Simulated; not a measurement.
**BGeN (triplet): PBE, BLYP, r2SCAN, B97M-V, PBE0, B3LYP, wB97M-V over vertical spin and charge gaps, def2-QZVPP**

How well do these functionals follow the top wave-function level for BGeN (triplet) over vertical spin and charge gaps?

Computed with an electronic-structure code, Gaussian basis. Level: def2-QZVPP, all electrons in the functionals.

The runs, in order: PBE, BLYP, r2SCAN, B97M-V, PBE0, B3LYP, wB97M-V, at charge 0, triplet; charge 0, singlet; charge 0, quintet; charge 1, doublet; charge 1, quartet (not every functional at every point).

10 further runs of the same task are left out: 1 that didn't finish, 9 set aside as unsound or not needed.

**1. What is computed**

The geometry is a PBE0/def2-TZVP stationary point (not a proven minimum). No spin-orbit coupling is included. The filled d shell of Ge may be among the frozen orbitals whatever the setting's name suggests; the logs give the count.

3 atoms, charge 0, spin multiplicity 3.

Atoms are counted from 1 here; the program's logs count them from 0.

Bond lengths: B1–N2 1.267 Å, N2–Ge3 1.800 Å. Angles: B1–N2–Ge3 180.0°.

No dispersion term is added; B97M-V, wB97M-V hold VV10 nonlocal correlation. B3LYP takes the VWN-RPA correlation.

The geometry shown and the zero of energy belong to the point charge 0, triplet. The yardstick, RCCSD(T), and other wave-function levels (R restricted, U unrestricted, valence and pair active spaces) come from earlier runs.

**2. PBE, charge 0, triplet**

Contents of in.yaml:

```yaml
crystal:
  periodic: [false, false, false]
  atoms:
    - {symbol: B, position_ang: [0.000000, 0.000000, -1.444600]}
    - {symbol: N, position_ang: [0.000000, 0.000000, -0.177700]}
    - {symbol: Ge, position_ang: [0.000000, 0.000000, 1.622300]}
basis:
  gaussian: {orbitals: "def2-QZVPP.json"}
magnetization: {spin_polarized: true, initial_magnetization: 2}
hamiltonian: {xc: {name: PBE}}
output: {orbitals: {seedname: orbitals}}
```

Launch:

```bash
$ dft run in.yaml --threads 1 --pin off --events-out ev --progress --plain --max-ram 2393MiB
```

Standard output, shortened:

```text
Functional definition: PBE
  name "PBE"
  cite "Perdew, Burke & Ernzerhof, Phys. Rev. Lett. 77, 3865 (1996) doi:10.1103/PhysRevLett.77.3865"
  parent pbe
[...]
865 factors; their error is unknown
[...]
mean field -58672.42999630 eV, -2156.1720327625 hartree, gradient 1.3e-5 eV, S^2 2.018246; 1 other end points of the search recorded, 0 dependent functions left out
reference -58672.43003545 eV, -2156.1720342012 hartree; 23, 21 occupied and 180, 182 virtual orbitals, 865 factors
Total energy: -58672.43003545 eV, -2156.1720342012 hartree
```

It took 7.5 s on 1 thread of Arm Neoverse V2, shared host; peak memory 0.38 GiB.

From the report: ⟨S²⟩ of the determinant 2.018 (pure triplet: 2.00).

**3. PBE, charge 0, singlet**

Edit in.yaml of step 2 so:

```diff
@@ -8,3 +8,3 @@
   gaussian: {orbitals: "def2-QZVPP.json"}
-magnetization: {spin_polarized: true, initial_magnetization: 2}
+magnetization: {spin_polarized: true, initial_magnetization: 0}
 hamiltonian: {xc: {name: PBE}}
```

The command is unchanged.

Standard output, shortened:

```text
Functional definition: PBE
  name "PBE"
  cite "Perdew, Burke & Ernzerhof, Phys. Rev. Lett. 77, 3865 (1996) doi:10.1103/PhysRevLett.77.3865"
  parent pbe
[...]
865 factors; their error is unknown
[...]
mean field -58672.85598472 eV, -2156.1876875482 hartree, gradient 1.9e-6 eV, S^2 0.376449; 17 other end points of the search recorded, 0 dependent functions left out
reference -58672.85601853 eV, -2156.1876887907 hartree; 22, 22 occupied and 181, 181 virtual orbitals, 865 factors
Total energy: -58672.85601853 eV, -2156.1876887907 hartree
```

It took 46 s on 1 thread of Arm Neoverse V2, shared host; peak memory 0.53 GiB.

From the report: ⟨S²⟩ of the determinant 0.376 (pure singlet: 0.00).

From charge 0, triplet: -9.8 kcal/mol.

**4. PBE, charge 0, quintet**

Edit in.yaml of step 3 so:

```diff
@@ -8,3 +8,3 @@
   gaussian: {orbitals: "def2-QZVPP.json"}
-magnetization: {spin_polarized: true, initial_magnetization: 0}
+magnetization: {spin_polarized: true, initial_magnetization: 4}
 hamiltonian: {xc: {name: PBE}}
```

The command is unchanged.

Standard output, shortened:

```text
Functional definition: PBE
  name "PBE"
  cite "Perdew, Burke & Ernzerhof, Phys. Rev. Lett. 77, 3865 (1996) doi:10.1103/PhysRevLett.77.3865"
  parent pbe
[...]
865 factors; their error is unknown
[...]
mean field -58668.77061220 eV, -2156.0375528773 hartree, gradient 6.8e-6 eV, S^2 6.022236; 4 other end points of the search recorded, 0 dependent functions left out
reference -58668.77065283 eV, -2156.0375543705 hartree; 24, 20 occupied and 179, 183 virtual orbitals, 865 factors
Total energy: -58668.77065283 eV, -2156.0375543705 hartree
```

Run time: 13 s. Hardware: 1 thread of Arm Neoverse V2, shared host; peak memory 0.41 GiB.

From the report: ⟨S²⟩ of the determinant 6.022 (pure quintet: 6.00).

From charge 0, triplet: +84.4 kcal/mol.

**5. PBE, charge 1, doublet**

Edit in.yaml of step 4 so:

```diff
@@ -8,3 +8,4 @@
   gaussian: {orbitals: "def2-QZVPP.json"}
-magnetization: {spin_polarized: true, initial_magnetization: 4}
+total_charge: 1
+magnetization: {spin_polarized: true, initial_magnetization: 1}
 hamiltonian: {xc: {name: PBE}}
```

Launched as before.

Standard output, shortened:

```text
Functional definition: PBE
  name "PBE"
  cite "Perdew, Burke & Ernzerhof, Phys. Rev. Lett. 77, 3865 (1996) doi:10.1103/PhysRevLett.77.3865"
  parent pbe
[...]
865 factors; their error is unknown
[...]
mean field -58665.62082752 eV, -2155.9218004252 hartree, gradient 1.7e-5 eV, S^2 0.760641; 0 other end points of the search recorded, 0 dependent functions left out
reference -58665.62086981 eV, -2155.9218019793 hartree; 22, 21 occupied and 181, 182 virtual orbitals, 865 factors
Total energy: -58665.62086981 eV, -2155.9218019793 hartree
```

Wall time 4.4 s (1 thread of Arm Neoverse V2, shared host); peak memory 0.25 GiB.

From the report: ⟨S²⟩ of the determinant 0.761 (pure doublet: 0.75).

From charge 0, triplet: +157.0 kcal/mol.

**6. BLYP, charge 0, triplet**

Edit in.yaml of step 5 so:

```diff
@@ -8,5 +8,3 @@
   gaussian: {orbitals: "def2-QZVPP.json"}
-total_charge: 1
-magnetization: {spin_polarized: true, initial_magnetization: 1}
-hamiltonian: {xc: {name: PBE}}
-output: {orbitals: {seedname: orbitals}}
+magnetization: {spin_polarized: true, initial_magnetization: 2}
+hamiltonian: {xc: {name: BLYP}}
```

Same command.

Standard output, shortened:

```text
Functional definition: BLYP
  name "BLYP"
  cite "Becke, Phys. Rev. A 38, 3098 (1988) doi:10.1103/PhysRevA.38.3098"
  cite "Lee, Yang & Parr, Phys. Rev. B 37, 785 (1988) doi:10.1103/PhysRevB.37.785"
[...]
865 factors; their error is unknown
[...]
mean field -58685.11954041 eV, -2156.6383649075 hartree, gradient 2.8e-5 eV, S^2 2.011418; 1 other end points of the search recorded, 0 dependent functions left out
reference -58685.11980846 eV, -2156.6383747581 hartree; 23, 21 occupied and 180, 182 virtual orbitals, 865 factors
Total energy: -58685.11980846 eV, -2156.6383747581 hartree
```

It took 9 s on 1 thread of Arm Neoverse V2, shared host; peak memory 0.38 GiB.

From the report: ⟨S²⟩ of the determinant 2.011 (pure triplet: 2.00).

**7. BLYP, charge 0, singlet**

Edit in.yaml of step 6 so:

```diff
@@ -8,3 +8,3 @@
   gaussian: {orbitals: "def2-QZVPP.json"}
-magnetization: {spin_polarized: true, initial_magnetization: 2}
+magnetization: {spin_polarized: true, initial_magnetization: 0}
 hamiltonian: {xc: {name: BLYP}}
```

Launched as before.

Standard output, shortened:

```text
Functional definition: BLYP
  name "BLYP"
  cite "Becke, Phys. Rev. A 38, 3098 (1988) doi:10.1103/PhysRevA.38.3098"
  cite "Lee, Yang & Parr, Phys. Rev. B 37, 785 (1988) doi:10.1103/PhysRevB.37.785"
[...]
865 factors; their error is unknown
[...]
mean field -58685.72130649 eV, -2156.6604794030 hartree, gradient 6.0e-6 eV, S^2 0.339319; 21 other end points of the search recorded, 0 dependent functions left out
reference -58685.72156578 eV, -2156.6604889317 hartree; 22, 22 occupied and 181, 181 virtual orbitals, 865 factors
Total energy: -58685.72156578 eV, -2156.6604889317 hartree
```

Wall time 65 s (1 thread of Arm Neoverse V2, shared host); peak memory 0.52 GiB.

From the report: ⟨S²⟩ of the determinant 0.339 (pure singlet: 0.00).

From charge 0, triplet: -13.9 kcal/mol.

**8. BLYP, charge 0, quintet**

Edit in.yaml of step 7 so:

```diff
@@ -8,3 +8,3 @@
   gaussian: {orbitals: "def2-QZVPP.json"}
-magnetization: {spin_polarized: true, initial_magnetization: 0}
+magnetization: {spin_polarized: true, initial_magnetization: 4}
 hamiltonian: {xc: {name: BLYP}}
```

Launched as before.

Standard output, shortened:

```text
Functional definition: BLYP
  name "BLYP"
  cite "Becke, Phys. Rev. A 38, 3098 (1988) doi:10.1103/PhysRevA.38.3098"
  cite "Lee, Yang & Parr, Phys. Rev. B 37, 785 (1988) doi:10.1103/PhysRevB.37.785"
[...]
865 factors; their error is unknown
[...]
mean field -58681.14438414 eV, -2156.4922806089 hartree, gradient 2.9e-6 eV, S^2 6.012254; 9 other end points of the search recorded, 0 dependent functions left out
reference -58681.14465506 eV, -2156.4922905650 hartree; 24, 20 occupied and 179, 183 virtual orbitals, 865 factors
Total energy: -58681.14465506 eV, -2156.4922905650 hartree
```

Wall time 31 s (1 thread of Arm Neoverse V2, shared host); peak memory 0.46 GiB.

From the report: ⟨S²⟩ of the determinant 6.012 (pure quintet: 6.00).

From charge 0, triplet: +91.7 kcal/mol.

**9. BLYP, charge 1, doublet**

Edit in.yaml of step 8 so:

```diff
@@ -8,3 +8,4 @@
   gaussian: {orbitals: "def2-QZVPP.json"}
-magnetization: {spin_polarized: true, initial_magnetization: 4}
+total_charge: 1
+magnetization: {spin_polarized: true, initial_magnetization: 1}
 hamiltonian: {xc: {name: BLYP}}
```

Launched as before.

Standard output, shortened:

```text
Functional definition: BLYP
  name "BLYP"
  cite "Becke, Phys. Rev. A 38, 3098 (1988) doi:10.1103/PhysRevA.38.3098"
  cite "Lee, Yang & Parr, Phys. Rev. B 37, 785 (1988) doi:10.1103/PhysRevB.37.785"
[...]
865 factors; their error is unknown
[...]
mean field -58678.50476924 eV, -2156.3952765506 hartree, gradient 2.3e-5 eV, S^2 0.756362; 0 other end points of the search recorded, 0 dependent functions left out
reference -58678.50505867 eV, -2156.3952871869 hartree; 22, 21 occupied and 181, 182 virtual orbitals, 865 factors
Total energy: -58678.50505867 eV, -2156.3952871869 hartree
```

It took 5.5 s on 1 thread of Arm Neoverse V2, shared host; peak memory 0.25 GiB.

From the report: ⟨S²⟩ of the determinant 0.756 (pure doublet: 0.75).

From charge 0, triplet: +152.5 kcal/mol.

**10. r2SCAN, charge 0, triplet**

Edit in.yaml of step 9 so:

```diff
@@ -8,4 +8,3 @@
   gaussian: {orbitals: "def2-QZVPP.json"}
-total_charge: 1
-magnetization: {spin_polarized: true, initial_magnetization: 1}
-hamiltonian: {xc: {name: BLYP}}
+magnetization: {spin_polarized: true, initial_magnetization: 2}
+hamiltonian: {xc: {name: r2SCAN}}
```

Same command.

Standard output, shortened:

```text
Functional definition: r2SCAN
  name "r2SCAN"
  cite "Furness, Kaplan, Ning, Perdew & Sun, J. Phys. Chem. Lett. 11, 8208 (2020) doi:10.1021/acs.jpclett.0c02405"
  cite "Furness, Kaplan, Ning, Perdew & Sun, J. Phys. Chem. Lett. 11, 9248 (2020) doi:10.1021/acs.jpclett.0c03077"
  parent r2scan
[...]
865 factors; their error is unknown
[...]
mean field -58682.14968420 eV, -2156.5292247048 hartree, gradient 5.2e-5 eV, S^2 2.036320; 1 other end points of the search recorded, 0 dependent functions left out
reference -58682.14970124 eV, -2156.5292253310 hartree; 23, 21 occupied and 180, 182 virtual orbitals, 865 factors
Total energy: -58682.14970124 eV, -2156.5292253310 hartree
```

Wall time 15 s (1 thread of Arm Neoverse V2, shared host); peak memory 0.43 GiB.

From the report: ⟨S²⟩ of the determinant 2.036 (pure triplet: 2.00).

**11. r2SCAN, charge 0, singlet**

Edit in.yaml of step 10 so:

```diff
@@ -8,3 +8,3 @@
   gaussian: {orbitals: "def2-QZVPP.json"}
-magnetization: {spin_polarized: true, initial_magnetization: 2}
+magnetization: {spin_polarized: true, initial_magnetization: 0}
 hamiltonian: {xc: {name: r2SCAN}}
```

The command is unchanged.

Standard output, shortened:

```text
Functional definition: r2SCAN
  name "r2SCAN"
  cite "Furness, Kaplan, Ning, Perdew & Sun, J. Phys. Chem. Lett. 11, 8208 (2020) doi:10.1021/acs.jpclett.0c02405"
  cite "Furness, Kaplan, Ning, Perdew & Sun, J. Phys. Chem. Lett. 11, 9248 (2020) doi:10.1021/acs.jpclett.0c03077"
  parent r2scan
[...]
865 factors; their error is unknown
[...]
mean field -58682.31577704 eV, -2156.5353285039 hartree, gradient 2.4e-5 eV, S^2 0.447176; 15 other end points of the search recorded, 0 dependent functions left out
reference -58682.31579261 eV, -2156.5353290761 hartree; 22, 22 occupied and 181, 181 virtual orbitals, 865 factors
Total energy: -58682.31579261 eV, -2156.5353290761 hartree
```

It took 1.7 min on 1 thread of Arm Neoverse V2, shared host; peak memory 0.6 GiB.

From the report: ⟨S²⟩ of the determinant 0.447 (pure singlet: 0.00).

From charge 0, triplet: -3.8 kcal/mol.

**12. r2SCAN, charge 0, quintet**

Edit in.yaml of step 11 so:

```diff
@@ -8,3 +8,3 @@
   gaussian: {orbitals: "def2-QZVPP.json"}
-magnetization: {spin_polarized: true, initial_magnetization: 0}
+magnetization: {spin_polarized: true, initial_magnetization: 4}
 hamiltonian: {xc: {name: r2SCAN}}
```

Launched as before.

Standard output, shortened:

```text
Functional definition: r2SCAN
  name "r2SCAN"
  cite "Furness, Kaplan, Ning, Perdew & Sun, J. Phys. Chem. Lett. 11, 8208 (2020) doi:10.1021/acs.jpclett.0c02405"
  cite "Furness, Kaplan, Ning, Perdew & Sun, J. Phys. Chem. Lett. 11, 9248 (2020) doi:10.1021/acs.jpclett.0c03077"
  parent r2scan
[...]
865 factors; their error is unknown
[...]
mean field -58678.77713665 eV, -2156.4052858681 hartree, gradient 5.5e-5 eV, S^2 6.043271; 4 other end points of the search recorded, 0 dependent functions left out
reference -58678.77715419 eV, -2156.4052865129 hartree; 24, 20 occupied and 179, 183 virtual orbitals, 865 factors
Total energy: -58678.77715419 eV, -2156.4052865129 hartree
```

Wall time 29 s (1 thread of Arm Neoverse V2, shared host); peak memory 0.46 GiB.

From the report: ⟨S²⟩ of the determinant 6.043 (pure quintet: 6.00).

From charge 0, triplet: +77.8 kcal/mol.

**13. r2SCAN, charge 1, doublet**

Edit in.yaml of step 12 so:

```diff
@@ -8,3 +8,4 @@
   gaussian: {orbitals: "def2-QZVPP.json"}
-magnetization: {spin_polarized: true, initial_magnetization: 4}
+total_charge: 1
+magnetization: {spin_polarized: true, initial_magnetization: 1}
 hamiltonian: {xc: {name: r2SCAN}}
```

The command is unchanged.

Standard output, shortened:

```text
Functional definition: r2SCAN
  name "r2SCAN"
  cite "Furness, Kaplan, Ning, Perdew & Sun, J. Phys. Chem. Lett. 11, 8208 (2020) doi:10.1021/acs.jpclett.0c02405"
  cite "Furness, Kaplan, Ning, Perdew & Sun, J. Phys. Chem. Lett. 11, 9248 (2020) doi:10.1021/acs.jpclett.0c03077"
  parent r2scan
[...]
865 factors; their error is unknown
[...]
mean field -58675.20604339 eV, -2156.2740506115 hartree, gradient 5.4e-5 eV, S^2 0.766137; 0 other end points of the search recorded, 0 dependent functions left out
reference -58675.20605905 eV, -2156.2740511869 hartree; 22, 21 occupied and 181, 182 virtual orbitals, 865 factors
Total energy: -58675.20605905 eV, -2156.2740511869 hartree
```

Wall time 9.5 s (1 thread of Arm Neoverse V2, shared host); peak memory 0.29 GiB.

From the report: ⟨S²⟩ of the determinant 0.766 (pure doublet: 0.75).

From charge 0, triplet: +160.1 kcal/mol.

**14. B97M-V, charge 0, triplet**

Edit in.yaml of step 13 so:

```diff
@@ -8,4 +8,3 @@
   gaussian: {orbitals: "def2-QZVPP.json"}
-total_charge: 1
-magnetization: {spin_polarized: true, initial_magnetization: 1}
-hamiltonian: {xc: {name: r2SCAN}}
+magnetization: {spin_polarized: true, initial_magnetization: 2}
+hamiltonian: {xc: {name: B97M-V}}
```

The command is unchanged.

Standard output, shortened:

```text
Functional definition: B97M-V
  name "B97M-V"
  cite "Mardirossian & Head-Gordon, J. Chem. Phys. 142, 074111 (2015) doi:10.1063/1.4907719"
  cite "Becke, J. Chem. Phys. 107, 8554 (1997) doi:10.1063/1.475007"
  cite "Vydrov & Van Voorhis, J. Chem. Phys. 133, 244103 (2010) doi:10.1063/1.3521275"
  # Of w^i u^j: cxij and so on, Table III.
[...]
  gx(w, u) = cx00 + cx01*u + cx02*u^2 + (cx10 + cx11*u)*w
[...]
  gos(w, u) = cos00 + cos01*u + cos03*u^3 + cos10*w + cos32*w^3*u^2
[...]
      + integral(e_c_pw_mod_opposite_spin*gos(b97_w_opposite, b97_u_opposite)) + vv10(b, c)
865 factors; their error is unknown
[...]
mean field -58672.82475288 eV, -2156.1865397995 hartree, gradient 4.5e-5 eV, S^2 2.024695; 1 other end points of the search recorded, 0 dependent functions left out
reference -58672.82480921 eV, -2156.1865418693 hartree; 23, 21 occupied and 180, 182 virtual orbitals, 865 factors
Total energy: -58672.82480921 eV, -2156.1865418693 hartree
```

It took 23 s on 1 thread of Arm Neoverse V2, shared host; peak memory 0.48 GiB.

From the report: ⟨S²⟩ of the determinant 2.025 (pure triplet: 2.00).

**15. B97M-V, charge 0, singlet**

Edit in.yaml of step 14 so:

```diff
@@ -8,3 +8,3 @@
   gaussian: {orbitals: "def2-QZVPP.json"}
-magnetization: {spin_polarized: true, initial_magnetization: 2}
+magnetization: {spin_polarized: true, initial_magnetization: 0}
 hamiltonian: {xc: {name: B97M-V}}
```

Launched as before.

Standard output, shortened:

```text
Functional definition: B97M-V
  name "B97M-V"
  cite "Mardirossian & Head-Gordon, J. Chem. Phys. 142, 074111 (2015) doi:10.1063/1.4907719"
  cite "Becke, J. Chem. Phys. 107, 8554 (1997) doi:10.1063/1.475007"
  cite "Vydrov & Van Voorhis, J. Chem. Phys. 133, 244103 (2010) doi:10.1063/1.3521275"
  # Of w^i u^j: cxij and so on, Table III.
[...]
  gx(w, u) = cx00 + cx01*u + cx02*u^2 + (cx10 + cx11*u)*w
[...]
  gos(w, u) = cos00 + cos01*u + cos03*u^3 + cos10*w + cos32*w^3*u^2
[...]
      + integral(e_c_pw_mod_opposite_spin*gos(b97_w_opposite, b97_u_opposite)) + vv10(b, c)
865 factors; their error is unknown
[...]
mean field -58673.37830631 eV, -2156.2068825128 hartree, gradient 6.3e-6 eV, S^2 0.205131; 18 other end points of the search recorded, 0 dependent functions left out
reference -58673.37835602 eV, -2156.2068843393 hartree; 22, 22 occupied and 181, 181 virtual orbitals, 865 factors
Total energy: -58673.37835602 eV, -2156.2068843393 hartree
```

It took 1.9 min on 1 thread of Arm Neoverse V2, shared host; peak memory 0.6 GiB.

From the report: ⟨S²⟩ of the determinant 0.205 (pure singlet: 0.00).

From charge 0, triplet: -12.8 kcal/mol.

**16. B97M-V, charge 0, quintet**

Edit in.yaml of step 15 so:

```diff
@@ -8,3 +8,3 @@
   gaussian: {orbitals: "def2-QZVPP.json"}
-magnetization: {spin_polarized: true, initial_magnetization: 0}
+magnetization: {spin_polarized: true, initial_magnetization: 4}
 hamiltonian: {xc: {name: B97M-V}}
```

The command is unchanged.

Standard output, shortened:

```text
Functional definition: B97M-V
  name "B97M-V"
  cite "Mardirossian & Head-Gordon, J. Chem. Phys. 142, 074111 (2015) doi:10.1063/1.4907719"
  cite "Becke, J. Chem. Phys. 107, 8554 (1997) doi:10.1063/1.475007"
  cite "Vydrov & Van Voorhis, J. Chem. Phys. 133, 244103 (2010) doi:10.1063/1.3521275"
  # Of w^i u^j: cxij and so on, Table III.
[...]
  gx(w, u) = cx00 + cx01*u + cx02*u^2 + (cx10 + cx11*u)*w
[...]
  gos(w, u) = cos00 + cos01*u + cos03*u^3 + cos10*w + cos32*w^3*u^2
[...]
      + integral(e_c_pw_mod_opposite_spin*gos(b97_w_opposite, b97_u_opposite)) + vv10(b, c)
865 factors; their error is unknown
[...]
mean field -58668.96767593 eV, -2156.0447948358 hartree, gradient 3.6e-6 eV, S^2 6.025556; 7 other end points of the search recorded, 0 dependent functions left out
reference -58668.96773365 eV, -2156.0447969570 hartree; 24, 20 occupied and 179, 183 virtual orbitals, 865 factors
Total energy: -58668.96773365 eV, -2156.0447969570 hartree
```

Wall time 1.8 min (1 thread of Arm Neoverse V2, shared host); peak memory 0.58 GiB.

From the report: ⟨S²⟩ of the determinant 6.026 (pure quintet: 6.00).

From charge 0, triplet: +88.9 kcal/mol.

**17. B97M-V, charge 1, doublet**

Edit in.yaml of step 16 so:

```diff
@@ -8,3 +8,4 @@
   gaussian: {orbitals: "def2-QZVPP.json"}
-magnetization: {spin_polarized: true, initial_magnetization: 4}
+total_charge: 1
+magnetization: {spin_polarized: true, initial_magnetization: 1}
 hamiltonian: {xc: {name: B97M-V}}
```

The command is unchanged.

Standard output, shortened:

```text
Functional definition: B97M-V
  name "B97M-V"
  cite "Mardirossian & Head-Gordon, J. Chem. Phys. 142, 074111 (2015) doi:10.1063/1.4907719"
  cite "Becke, J. Chem. Phys. 107, 8554 (1997) doi:10.1063/1.475007"
  cite "Vydrov & Van Voorhis, J. Chem. Phys. 133, 244103 (2010) doi:10.1063/1.3521275"
  # Of w^i u^j: cxij and so on, Table III.
[...]
  gx(w, u) = cx00 + cx01*u + cx02*u^2 + (cx10 + cx11*u)*w
[...]
  gos(w, u) = cos00 + cos01*u + cos03*u^3 + cos10*w + cos32*w^3*u^2
[...]
      + integral(e_c_pw_mod_opposite_spin*gos(b97_w_opposite, b97_u_opposite)) + vv10(b, c)
865 factors; their error is unknown
[...]
mean field -58666.08143784 eV, -2155.9387275424 hartree, gradient 5.3e-5 eV, S^2 0.764108; 0 other end points of the search recorded, 0 dependent functions left out
reference -58666.08149742 eV, -2155.9387297319 hartree; 22, 21 occupied and 181, 182 virtual orbitals, 865 factors
Total energy: -58666.08149742 eV, -2155.9387297319 hartree
```

Run time: 17 s. Hardware: 1 thread of Arm Neoverse V2, shared host; peak memory 0.34 GiB.

From the report: ⟨S²⟩ of the determinant 0.764 (pure doublet: 0.75).

From charge 0, triplet: +155.5 kcal/mol.

**18. PBE0, charge 0, triplet**

Edit in.yaml of step 17 so:

```diff
@@ -8,4 +8,4 @@
   gaussian: {orbitals: "def2-QZVPP.json"}
-total_charge: 1
-magnetization: {spin_polarized: true, initial_magnetization: 1}
-hamiltonian: {xc: {name: B97M-V}}
+magnetization: {spin_polarized: true, initial_magnetization: 2}
+hamiltonian: {xc: {name: PBE0}}
+output: {orbitals: {seedname: orbitals}}
```

Same command.

Standard output, shortened:

```text
Functional definition: PBE0
  name "PBE0"
  cite "Adamo & Barone, J. Chem. Phys. 110, 6158 (1999) doi:10.1063/1.478522"
  cite "Perdew, Burke & Ernzerhof, Phys. Rev. Lett. 77, 3865 (1996) doi:10.1103/PhysRevLett.77.3865"
  parent pbe
[...]
912 factors; their error is unknown
[...]
mean field -58673.71708211 eV, -2156.2193322936 hartree, gradient 3.6e-5 eV, S^2 2.028265; 0 other end points of the search recorded, 0 dependent functions left out
reference -58673.71711203 eV, -2156.2193333932 hartree; 23, 21 occupied and 180, 182 virtual orbitals, 912 factors
Total energy: -58673.71711203 eV, -2156.2193333932 hartree
```

Run time: 8 s. Hardware: 1 thread of Arm Neoverse V2, shared host; peak memory 0.45 GiB.

From the report: ⟨S²⟩ of the determinant 2.028 (pure triplet: 2.00).

(Part 1 of 2 ends here.)
